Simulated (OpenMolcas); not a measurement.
# Mo⁴⁺ among point charges: CASSCF and CASPT2 levels and susceptibility, part 2 of 2

How does a field of 5 point charges split the states of Mo⁴⁺, and what χT follows?

OpenMolcas 26.06; ANO-RCC-VDZP, DKH2, active space 2 electrons in 5 orbitals (4d), orbitals: per spin and parity. Surroundings: 5 point charges of -2 e arranged as a square pyramid (C4v), 2.09 Å from the ion, with the axial distance 1.902 Å.

## (6) CASPT2: IPEA 0.25, imaginary shift 0.1 (closed shells correlated: 4s 4p)

Contents of a.inp:

```
>>> COPY JOB001 $Project.JobIph
&CASPT2
Multistate=10 1 2 3 4 5 6 7 8 9 10
NoMult
Frozen=14
IPEA=0.25
Imaginary=0.1
MaxIter=60
WThr=0.0 0.3 0.05
PrWF=0.5
NoMix
>>> COPY JOB002 $Project.JobIph
&CASPT2
Multistate=15 1 2 3 4 5 6 7 8 9 10 11 12 13 14 15
NoMult
Frozen=14
IPEA=0.25
Imaginary=0.1
MaxIter=60
WThr=0.0 0.3 0.05
PrWF=0.5
NoMix
```

What it wrote:

```text
Orbital specifications:
      -----------------------

      Symmetry species                           1
                                                 a
      Frozen orbitals                           14
      Inactive orbitals                          4
      Active orbitals                            5
      Secondary orbitals                        20
      Deleted orbitals                           0
      Number of basis functions                 43
Type of calculation                        SS-CASPT2
      Fock operator                              state-specific
      IPEA shift                                 0.25
      Real shift                                 0.00
      Imaginary shift                            0.10
      The input orbitals will be transformed to quasi-canonical
Reference energy:       -4052.9130720808
      E2 (Non-variational):      -0.1850876650
      Shift correction:          -0.0000959769
      E2 (Variational):          -0.1851836419
      Total energy:           -4053.0982557227
      Residual norm:              0.0000000786
      Reference weight:           0.96092
      Contributions to the CASPT2 correlation energy
      Active & Virtual Only:         -0.0040910085
      One Inactive Excited:          -0.0664099070
      Two Inactive Excited:          -0.1145867496
Reference energy:       -4052.9056743780
      E2 (Non-variational):      -0.1896562372
      Shift correction:          -0.0001284302
      E2 (Variational):          -0.1897846674
      Total energy:           -4053.0954590453
      Residual norm:              0.0000005066
      Reference weight:           0.95784
      Contributions to the CASPT2 correlation energy
      Active & Virtual Only:         -0.0052916565
      One Inactive Excited:          -0.0671791322
      Two Inactive Excited:          -0.1171854485
::    CASPT2 Root  1     Total energy:  -4053.09825572
::    CASPT2 Root  2     Total energy:  -4053.09545905
::    CASPT2 Root  3     Total energy:  -4053.09545905
::    CASPT2 Root  4     Total energy:  -4053.08032020
::    CASPT2 Root  5     Total energy:  -4053.06729426
::    CASPT2 Root  6     Total energy:  -4053.06729425
::    CASPT2 Root  7     Total energy:  -4053.03937491
::    CASPT2 Root  8     Total energy:  -4053.02054874
::    CASPT2 Root  9     Total energy:  -4053.02054876
::    CASPT2 Root 10     Total energy:  -4052.96525663
Orbital specifications:
      -----------------------

      Symmetry species                           1
                                                 a
      Frozen orbitals                           14
      Inactive orbitals                          4
      Active orbitals                            5
      Secondary orbitals                        20
      Deleted orbitals                           0
      Number of basis functions                 43
Type of calculation                        SS-CASPT2
      Fock operator                              state-specific
      IPEA shift                                 0.25
      Real shift                                 0.00
      Imaginary shift                            0.10
      The input orbitals will be transformed to quasi-canonical
Reference energy:       -4052.8673293037
      E2 (Non-variational):      -0.1955995361
      Shift correction:          -0.0002721735
      E2 (Variational):          -0.1958717096
      Total energy:           -4053.0632010133
      Residual norm:              0.0000006585
      Reference weight:           0.95419
      Contributions to the CASPT2 correlation energy
      Active & Virtual Only:         -0.0098236498
      One Inactive Excited:          -0.0655845931
      Two Inactive Excited:          -0.1201912933
Reference energy:       -4052.8605425722
      E2 (Non-variational):      -0.1927667494
      Shift correction:          -0.0001178613
      E2 (Variational):          -0.1928846107
      Total energy:           -4053.0534271829
      Residual norm:              0.0000001366
      Reference weight:           0.95785
      Contributions to the CASPT2 correlation energy
      Active & Virtual Only:         -0.0080960713
      One Inactive Excited:          -0.0668752274
      Two Inactive Excited:          -0.1177954506
::    CASPT2 Root  1     Total energy:  -4053.06320101
::    CASPT2 Root  2     Total energy:  -4053.05342718
::    CASPT2 Root  3     Total energy:  -4053.04945796
::    CASPT2 Root  4     Total energy:  -4053.04945794
::    CASPT2 Root  5     Total energy:  -4053.04771125
::    CASPT2 Root  6     Total energy:  -4053.03188603
::    CASPT2 Root  7     Total energy:  -4053.02458540
::    CASPT2 Root  8     Total energy:  -4053.02458543
::    CASPT2 Root  9     Total energy:  -4053.03938929
::    CASPT2 Root 10     Total energy:  -4052.99502627
::    CASPT2 Root 11     Total energy:  -4052.97470606
::    CASPT2 Root 12     Total energy:  -4052.97470608
::    CASPT2 Root 13     Total energy:  -4052.95640174
::    CASPT2 Root 14     Total energy:  -4052.93583316
::    CASPT2 Root 15     Total energy:  -4052.86103568
```

This run took 1.6 s in all on 1 thread, shared host.

SS-CASPT2: lowest energy less the reference's lowest, -0.1852 hartree; reference weights 0.913 to 0.961.

States without spin-orbit coupling:

```tsv
state	degeneracy	E (cm-1)	free-ion L (%)
triplet	1	0	F (90)
triplet	2	614	F (89)
triplet	1	3936	F (100)
triplet	2	6795	F (76)
singlet	1	7694	D (94)
singlet	1	9839	D (68)
singlet	2	10710	G (70)
singlet	1	11093	G (95)
singlet	1	12920	D (80)
triplet	1	12923	F (100)
singlet	1	14566	G (94)
singlet	2	16169	G (51)
triplet	2	17055	P (65)
singlet	1	22656	G (68)
singlet	2	27116	G (79)
triplet	1	29190	P (90)
singlet	1	31133	G (74)
singlet	1	35648	G (100)
singlet	1	52064	S (68)
```

With spin-orbit coupling:

```json
{"E (cm-1)": "0", "Degeneracy": "1", "2S+1": "3", "g": ""}
{"E (cm-1)": "550", "Degeneracy": "2", "2S+1": "3", "g": "0.00 0.00 2.95"}
{"E (cm-1)": "1660", "Degeneracy": "1", "2S+1": "3", "g": ""}
{"E (cm-1)": "1690", "Degeneracy": "1", "2S+1": "3", "g": ""}
{"E (cm-1)": "2190", "Degeneracy": "1", "2S+1": "3", "g": ""}
{"E (cm-1)": "2480", "Degeneracy": "2", "2S+1": "3", "g": "0.00 0.00 2.01"}
{"E (cm-1)": "2800", "Degeneracy": "1", "2S+1": "3", "g": ""}
{"E (cm-1)": "5300", "Degeneracy": "2", "2S+1": "3", "g": "0.00 0.00 2.82"}
{"E (cm-1)": "5570", "Degeneracy": "1", "2S+1": "3", "g": ""}
{"E (cm-1)": "6150", "Degeneracy": "1", "2S+1": "3", "g": ""}
{"E (cm-1)": "7320", "Degeneracy": "1", "2S+1": "3", "g": ""}
{"E (cm-1)": "8140", "Degeneracy": "2", "2S+1": "3", "g": "0.00 0.00 3.97"}
{"E (cm-1)": "9010", "Degeneracy": "1", "2S+1": "3", "g": ""}
{"E (cm-1)": "9080", "Degeneracy": "1", "2S+1": "3", "g": ""}
{"E (cm-1)": "10040", "Degeneracy": "1", "2S+1": "1", "g": ""}
{"E (cm-1)": "11270", "Degeneracy": "1", "2S+1": "1", "g": ""}
{"E (cm-1)": "12100", "Degeneracy": "2", "2S+1": "1", "g": "0.00 0.00 1.47"}
{"E (cm-1)": "12550", "Degeneracy": "1", "2S+1": "1", "g": ""}
{"E (cm-1)": "14090", "Degeneracy": "1", "2S+1": "3", "g": ""}
{"E (cm-1)": "14320", "Degeneracy": "1", "2S+1": "1", "g": ""}
{"E (cm-1)": "14480", "Degeneracy": "2", "2S+1": "3", "g": "0.00 0.00 4.25"}
{"E (cm-1)": "16110", "Degeneracy": "1", "2S+1": "1", "g": ""}
{"E (cm-1)": "16920", "Degeneracy": "2", "2S+1": "1", "g": "0.00 0.00 0.13"}
{"E (cm-1)": "18300", "Degeneracy": "1", "2S+1": "3", "g": ""}
```

Powder χT (cm³ K/mol): 0.00 at 2 K, 0.00 at 5 K, 0.00 at 10 K, 0.00 at 20 K, 0.01 at 50 K, 0.02 at 100 K, 0.04 at 150 K, 0.06 at 200 K, 0.09 at 250 K, 0.12 at 300 K.

## (7) The methods side by side

A. CASSCF
B. SS-CASPT2, IPEA 0.25, imaginary shift 0.1 (closed shells correlated: 4s 4p)

```tsv
method	ground state	first state of that spin (cm-1)	first gap with spin-orbit (cm-1)	χT at 300 K
A	triplet	triplet 1624	429.2	0.19
B	triplet	triplet 613.8	553.6	0.12
```

## (8) Results

This closing draws on all 2 parts.

| quantity | value |
| --- | --- |
| method | SS-CASPT2, IPEA 0.25, imaginary shift 0.1 (closed shells correlated: 4s 4p) |
| spin-free ground state | triplet, 1-fold in its orbital part |
| first state of the same spin within the active space | triplet at 614 cm⁻¹ |
| lowest level | 1-fold |
| next level | 553.6 cm⁻¹ |
| χT at 300 K | 0.12 cm³ K/mol |
| effective moment at 300 K | 1.00 μB |

Cost by method:

```tsv
method	time of its own steps	time with the reference
A. CASSCF	3.7 s	3.7 s
B. SS-CASPT2, IPEA 0.25, imaginary shift 0.1, +4s 4p	1.6 s	5.3 s
```

Times are of one thread on a shared host.

In words: The spin-free ground state (triplet) comes to 90 % from free-ion F terms and keeps the highest spin of the shell. χT at 300 K is 0.12, against 1.00 cm³ K/mol for the spin alone, so spin-orbit coupling lowers it. The field of point charges can differ much from that of real complexes. This is an electrostatic model: the charges have no orbitals.
